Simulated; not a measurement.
# CuCl: response to strain

Aim: deform CuCl (equal xx and yy strain of +2 %) and compute stress, forces and field gradients with LAPW, PAW and all-electron datasets made for the crystal.

Program: an electronic-structure code. Level of theory: DFT LDA, scalar-relativistic. These are calculated values, not measurements.

**1. The system as given**

Symmetry: F-43m, No. 216, cubic system. The conventional cell has a = 5.420 Å, b = 5.420 Å, c = 5.420 Å, α = 90.00°, β = 90.00°, γ = 90.00°. Cu (site symmetry -43m) is surrounded by 4 Cl at 2.35 Å. Cl (site symmetry -43m) has 4 Cu at 2.35 Å as nearest neighbours.

Coordinates:

```
CELL_PARAMETERS angstrom
0.00000 2.71010 2.71010
2.71010 0.00000 2.71010
2.71010 2.71010 0.00000
ATOMIC_POSITIONS crystal
Cu 0.00000 0.00000 0.00000
Cl 0.75000 0.75000 0.75000
```

Atoms are numbered in the order of the input: Cu1, Cl2.

**2. The deformed structure**

Space group F-43m before, I-4m2 after.

**3. Full-potential LAPW**

Input file input.yaml:

```yaml
crystal:
  lattice:
    - [0.0, 2.764302, 2.7101]
    - [2.764302, 0.0, 2.7101]
    - [2.764302, 2.764302, 0.0]
  atoms:
    - { symbol: Cu, position: [0.0, 0.0, 0.0] }
    - { symbol: Cl, position: [0.75, 0.75, 0.75] }
kpoints:
  mp_grid: { grid: [13, 13, 13] }
  band_path:
    path:
      - [0.0, 0.0, 0.0]
      - [0.0, 0.5, 0.5]
      - [0.25, 0.75, 0.5]
      - [0.0, 0.5, 0.0]
      - [0.0, 0.0, 0.0]
      - [0.5, 0.5, 0.0]
      - [0.38005, 0.61995, 0.0]
      - [-0.38005, 0.38005, 0.0]
      - [0.0, 0.0, 0.0]
    npoints: 5
scf:
  occupations: { method: fermi_dirac, width: 0.05 }
hamiltonian:
  xc: lda
  pseudopotentials: { kind: all_electron, lapw: { basis_error: 0.00025 } }
output:
  forces: true
  stress: true
  eigenvalues: true
```

Started as:

```console
dft run input.yaml --threads 1 --pin off --max-ram 3072MiB --backend cpu --events-out ev --progress --plain --runs-dir out
```

Log (excerpt; [...] marks lines left out):

```text
LAPW: plane waves up to 9.192 Å⁻¹, error target 2.5e-4 eV per atom; small_component_spin mean_spin; Cl in spheres of 1.069 Å, 15 of its electrons in bands, Dirac shells []; Cu in spheres of 1.310 Å, 19 of its electrons in bands, Dirac shells []
[...]
Pseudopotentials: kind: all_electron
Pseudopotential: Cu, LAPW, valence charge 19, Koelling and Harmon's equation, gaussian nucleus
Pseudopotential: Cl, LAPW, valence charge 15, Koelling and Harmon's equation, gaussian nucleus
Functional definition: SPW92
[...]
Crystal: 2 atoms, lattice volume = 41.418 Å³
Basis set: ecut = 321.9485794904731 eV, 535 PW (Γ), exchange–correlation at level 2
Bands: 21, of which v1, the nominal top of the filled ones, is band 17 counted from 1 (16 counted from 0)
Symmetry: 8 space group operations
Space group: I-4m2 (ITA 119), of the structure as read, at distance tolerance 3.5e-5 Å
k-points: 196 of 2197 (time reversal used)
[...]
SCF iter   1: F=—  HF=-57488.448159 eV  |F-HF|=—  |Δ(HF+E_count)|=         —  Δρ=2.18e-2  dr2=2.75e-1  ethr=8.04e-4  ⟨swp⟩=2.0  Hψ=28166  notcnv=0
[...]
the basis was enlarged: its passes take 128.0 KiB over the memory plan, 1 of 1 planned eigensolver slots
[...]
SCF iter   7: F=-57488.223038 eV  HF=-57488.223038 eV  |F-HF|=2.02e-8  |Δ(HF+E_count)|=   6.59e-7  Δρ=7.56e-6  dr2=1.65e-8  ethr=2.75e-9  ⟨swp⟩=2.0  Hψ=11765  notcnv=0
[...]
NSCF: frozen V_eff on 41 k-points
SCF converged after 7 iterations
Free energy (F): -57488.223038 eV
[...]
E sigma→0 (E₀):  -57488.222989 eV
Entropy (-TS):   -0.000097 eV (-0.048 meV/atom)
Fermi energy:    6.923965 eV
[...]
--- Forces (eV/Å), atoms counted from 1 ---
  atom   1  Cu     0.00000000    -0.00000000     0.00000000
  atom   2  Cl    -0.00000000    -0.00000000     0.00000000
[...]
--- Stress (GPa, compression-positive) ---
       -8.058068      -0.000000       0.000000
       -0.000000      -8.058068       0.000000
        0.000000       0.000000      -7.636408
  P = ⅓ Tr σ = -7.9175 GPa (-79.175 kbar)
--- Band table (eV; the first three rows and the last of 196) ---
  k-point 0: bands = ["-239.7151", "-179.6115", "-179.6115", "-179.6081", "-103.4779", "-61.3495", "-61.3464", "-61.3464", "-9.9257", "2.0140", "2.0140", "2.0442", "5.2512", "5.2746", "6.6603", "6.6603", "6.6831", "6.9914", "13.2658", "13.2658", "13.2953"]
[...]
```

Run time: 91 s. Hardware: 1 thread of Arm Neoverse V2, shared host; peak memory 0.64 GiB.

Read from it: pressure -7.92 GPa; gap 0.31 eV, direct at Γ.

**4. Frozen-core PAW**

Input file input.yaml:

```yaml
crystal:
  lattice:
    - [0.0, 2.764302, 2.7101]
    - [2.764302, 0.0, 2.7101]
    - [2.764302, 2.764302, 0.0]
  atoms:
    - { symbol: Cu, position: [0.0, 0.0, 0.0] }
    - { symbol: Cl, position: [0.75, 0.75, 0.75] }
kpoints:
  mp_grid: { grid: [13, 13, 13] }
scf:
  occupations: { method: fermi_dirac, width: 0.05 }
hamiltonian:
  xc: lda
  pseudopotentials: { kind: paw }
output:
  forces: true
  stress: true
  eigenvalues: true
  efg: { contact_densities: true }
```

Started as:

```console
dft run input.yaml --threads 1 --pin off --max-ram 3072MiB --backend cpu --events-out ev --progress --plain --runs-dir out
```

Log (excerpt; [...] marks lines left out):

```text
[...]
Pseudopotentials: kind: paw
Pseudopotential: Cu, paw, valence charge 19, recommended cutoff 420 eV (normal)
Pseudopotential: Cl, paw, valence charge 7, recommended cutoff 420 eV (normal)
[... 1 set-up line as earlier in the session ...]
[...]
Crystal: 2 atoms, lattice volume = 41.418 Å³
Basis set: ecut = 420 eV, 845 PW (Γ)
Bands: 17, of which v1, the nominal top of the filled ones, is band 13 counted from 1 (12 counted from 0)
[... 2 set-up lines as earlier in the session ...]
k-points: 196 of 2197 (time reversal used)
[...]
SCF iter   1: F=—  HF=-7600.404766 eV  |F-HF|=—  |Δ(HF+E_count)|=         —  Δρ=1.52e-2  dr2=5.46e-2  ethr=1.77e-3  ⟨swp⟩=5.6  Hψ=16927  notcnv=0
[...]
  atom   1  Cu     0.00000000    -0.00000000    -0.00000000
  atom   2  Cl     0.00000000    -0.00000000     0.00000000
[...]
--- Stress (GPa, compression-positive) ---
       -8.070263       0.000000       0.000000
        0.000000      -8.070263       0.000000
       -0.000000       0.000000      -7.647954
  P = ⅓ Tr σ = -7.9295 GPa (-79.295 kbar)
--- PAW observables at the nuclei: V_zz in 10²¹ V/m², potentials from the cell's mean, atoms counted from 1 ---
  atom   1  Cu V_zz =    +0.173796   η = 0.0000   by run symmetry: allowed
            electrostatic potential = -3753.158737 V   contact ρ = 146753.054848 e/Å³
  atom   2  Cl V_zz =    -0.440883   η = 0.0000   by run symmetry: allowed
            electrostatic potential = -1773.982686 V   contact ρ = 23905.646273 e/Å³
--- Band table (eV; the first three rows and the last of 196) ---
  k-point 0: bands = ["-103.7927", "-61.6614", "-61.6581", "-61.6581", "-10.2473", "1.7012", "1.7012", "1.7314", "4.9403", "4.9634", "6.3492", "6.3492", "6.3722", "6.6749", "12.9498", "12.9498", "12.9792"]
[...]
```

Run time: 14 s. Hardware: 1 thread of Arm Neoverse V2, shared host; peak memory 0.44 GiB.

Result: pressure -7.93 GPa; gap on the k mesh 0.30 eV (an odd mesh misses the zone boundary); Vzz Cu1 0.17 (η = 0.00), Cl2 -0.44 (η = 0.00) (10²¹ V/m²).

**5. All-electron PAW on datasets made for the crystal**

input.yaml: that of step 4 with these lines changed.

```diff
@@ -14,3 +14,3 @@
   xc: lda
-  pseudopotentials: { kind: paw }
+  pseudopotentials: { kind: all_electron, datasets: crystal }
 output:
```

Started as:

```console
dft run input.yaml --threads 1 --pin off --max-ram 3072MiB --backend cpu --events-out ev --progress --plain --runs-dir out
```

Log (excerpt; [...] marks lines left out):

```text
[...]
[... 1 set-up line as earlier in the session ...]
Pseudopotential: Cu, paw, valence charge 19, recommended cutoff 280 eV (normal), Koelling and Harmon's equation, gaussian nucleus
Pseudopotential: Cl, paw, valence charge 7, recommended cutoff 280 eV (normal), Koelling and Harmon's equation, gaussian nucleus
[... 1 set-up line as earlier in the session ...]
[...]
Crystal: 2 atoms, lattice volume = 41.418 Å³
Basis set: ecut = 280 eV, 443 PW (Γ)
Bands: 13, of which v1, the nominal top of the filled ones, is band 9 counted from 1 (8 counted from 0)
[... 2 set-up lines as earlier in the session ...]
k-points: 196 of 2197 (time reversal used)
[...]
SCF iter   1: F=—  HF=-57488.462296 eV  |F-HF|=—  |Δ(HF+E_count)|=         —  Δρ=4.38e-2  dr2=8.75e-1  ethr=5.49e-3  ⟨swp⟩=3.1  Hψ=14667  notcnv=0
[...]
  atom   1  Cu     0.00000000    -0.00000000     0.00000000
  atom   2  Cl    -0.00000000     0.00000000     0.00000000
[...]
--- Stress (GPa, compression-positive) ---
       -8.059472      -0.000000      -0.000000
       -0.000000      -8.059472       0.000000
        0.000000       0.000000      -7.637646
  P = ⅓ Tr σ = -7.9189 GPa (-79.189 kbar)
  It holds what live shells' own plane waves past their cutoff add
--- PAW observables at the nuclei: V_zz in 10²¹ V/m², potentials from the cell's mean, atoms counted from 1 ---
  atom   1  Cu V_zz =    +0.172014   η = 0.0000   by run symmetry: allowed
            electrostatic potential = -3750.121324 V   contact ρ = 146822.240960 e/Å³
  atom   2  Cl V_zz =    -0.444335   η = 0.0000   by run symmetry: allowed
            electrostatic potential = -1770.851918 V   contact ρ = 23930.042077 e/Å³
--- Band table (eV; the first three rows and the last of 196) ---
  k-point 0: bands = ["-9.9257", "2.0140", "2.0140", "2.0442", "5.2515", "5.2749", "6.6605", "6.6605", "6.6834", "6.9915", "13.2659"]
[...]
```

It took 40 s on 1 thread of Arm Neoverse V2, shared host; peak memory 0.87 GiB.

This run gives: pressure -7.92 GPa; gap on the k mesh 0.31 eV (an odd mesh misses the zone boundary); Vzz Cu1 0.17 (η = 0.00), Cl2 -0.44 (η = 0.00) (10²¹ V/m²).

**6. Stress and forces compared**

Stress (GPa, compression positive):

| method | xx | yy | zz | yz | xz | xy |
| --- | --- | --- | --- | --- | --- | --- |
| LAPW | -8.06 | -8.06 | -7.64 | 0.00 | 0.00 | 0.00 |
| PAW | -8.07 | -8.07 | -7.65 | 0.00 | 0.00 | 0.00 |
| crystal datasets | -8.06 | -8.06 | -7.64 | 0.00 | 0.00 | 0.00 |

| method | pressure (GPa) | gap on the k mesh (eV) | Vzz Cu1 (10²¹ V/m²) | Vzz Cl2 (10²¹ V/m²) | SCF cycles, all passes |
| --- | --- | --- | --- | --- | --- |
| LAPW | -7.92 | 0.31 | – | – | 7 |
| PAW | -7.93 | 0.30 | 0.17 | -0.44 | 7 |
| crystal datasets | -7.92 | 0.31 | 0.17 | -0.44 | 9 |

**7. What came out**

| quantity | value |
| --- | --- |
| pressure | LAPW -7.92, PAW -7.93, crystal datasets -7.92 GPa |
| largest shear or deviatoric stress (LAPW) | 0.28 GPa |

In words: The largest part of the stress beyond the pressure is 0.28 GPa in size, in the zz component; the atoms are carried along and not relaxed. No run of the undeformed cell stands beside it, so the pressure holds what the given cell had before the change. PAW: stress within 0.01 GPa of LAPW. Crystal datasets: stress within 0.01 GPa of LAPW.
